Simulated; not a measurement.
## TeAs: convergence with k mesh

Input of the first run (k mesh 3 × 3 × 3); the others differ in this setting and in those tied to it:

Contents of input.yaml:

```yaml
crystal:
  lattice:
    - [0.0, 2.967667, 2.967667]
    - [2.967667, 0.0, 2.967667]
    - [2.967667, 2.967667, 0.0]
  atoms:
    - { symbol: Te, position: [0.505334, 0.494667, 0.483661] }
    - { symbol: As, position: [0.007288, 0.002675, -0.009825] }
hamiltonian:
  xc: pbe
  pseudopotentials: { kind: paw }
kpoints:
  mp_grid: { grid: [3, 3, 3] }
scf:
  occupations: { method: fermi_dirac, width: 0.05 }
output:
  forces: true
  stress: true
  eigenvalues: true
```

Potentials or basis: built-in PAW.

Command:

```console
$ dft run input.yaml --threads 2 --pin off --max-ram 5632MiB --backend cpu --events-out ev --progress --plain --runs-dir out
```

The cell isn't the ideal one: atoms moved at random, drawn with an rms of 0.05 Å.

The cell comes from a database or a generator and needn't be the stable form of this composition.

Hardware: 2 threads of AMD EPYC 9R45 96-Core Processor (Zen 5) (shared host).

Task: The values tried are 3 × 3 × 3, 4 × 4 × 4, 5 × 5 × 5, 6 × 6 × 6, 7 × 7 × 7, 9 × 9 × 9, 11 × 11 × 11, 13 × 13 × 13, loosest first. From which on does the pressure stay within 0.1 GPa of the tightest run that finished?

Result: From 7 × 7 × 7 on.

| k mesh | energy less the tightest run, at zero smearing (meV/atom) | pressure (GPa) | largest force (eV/Å) | SCF cycles | CPU time (s) | peak memory (GiB) |
| --- | --- | --- | --- | --- | --- | --- |
| 3 × 3 × 3 | 61.14 | -1.27 | 0.166 | 6 | 0.63 | 0.37 |
| 4 × 4 × 4 | -31.95 | -0.04 | 0.237 | 6 | 1.2 | 0.41 |
| 5 × 5 × 5 | 10.59 | 0.66 | 0.196 | 7 | 2.1 | 0.43 |
| 6 × 6 × 6 | -8.74 | -0.50 | 0.252 | 6 | 3.2 | 0.48 |
| 7 × 7 × 7 | 15.54 | 0.15 | 0.210 | 7 | 5.3 | 0.54 |
| 9 × 9 × 9 | 5.54 | 0.20 | 0.207 | 7 | 11 | 0.7 |
| 11 × 11 × 11 | 2.24 | 0.21 | 0.178 | 7 | 19 | 0.95 |
| 13 × 13 × 13 | 0.00 | 0.14 | 0.175 | 7 | 32 | 1.3 |

Against the tightest run, the largest force stays within 0.005 eV/Å from 11 × 11 × 11 on. Not settled before the last step: the energy (to 1 meV/atom). Meshes of other sizes hit other points, so gaps and Fermi surfaces needn't settle smoothly. The tightest run that finished is the yardstick and may itself not be fully converged.

The run has no spin-orbit coupling, so splittings on Te are missing.
